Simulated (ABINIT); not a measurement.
A run of ABINIT 10.8.3 (patched build):

File run.abi:

```
# Pseudopotentials
pp_dirpath "./"
pseudos "Ir.LDA_PW-JTH.xml, Ru.LDA_PW-JTH.xml"

# Structure
acell 3*1.0 Angstrom
rprim
     2.7249110840     0.0000000000     0.0000000000
    -1.3624555420     2.3598422218     0.0000000000
     0.0000000000     0.0000000000     4.3306976446
ntypat 2
znucl 77 44
natom 2
typat 1 2
xred
     0.0000000000     0.0000000000     0.5000000000
     0.6666666667     0.3333333333     0.0000000000
chkprim 0
chksymtnons 0
tolsym 1.0e-6

# Plane-wave basis
ecut 435.382180 eV
pawecutdg 32.0
pawovlp -1

# k points
kptopt 1
ngkpt 11 11 6
nshiftk 1
shiftk 0.0 0.0 0.0

# Exchange and correlation
ixc 7

# Bands and occupations
nband 20
occopt 3
tsmear 0.05 eV

# SCF cycle
nstep 100
tolvrs 1.0e-9

# Output
iomode 3
prtwf 0
prtden 0
prteig 0
prtebands 0
enunit 1

# Relaxation
ionmov 2
ntime 60
tolmxf 0.0002
optcell 2
dilatmx 1.08
ecutsm 0.5
```

Potentials or basis: JTH PAW LDA v2.0.

The run is started by

```sh
$ abinit run.abi > log 2>&1
```

Hardware: 1 thread of Arm Neoverse V2, with other jobs on the host.

Problem. How long does it take, and how much memory?

Solution. Wall time 2.3 min on 1 thread of Arm Neoverse V2 (shared host), peak memory 0.11 GiB. Counts: scf iterations 61, mpi ranks 1, k points 64, bands 20, plane waves 741, ion steps 5.
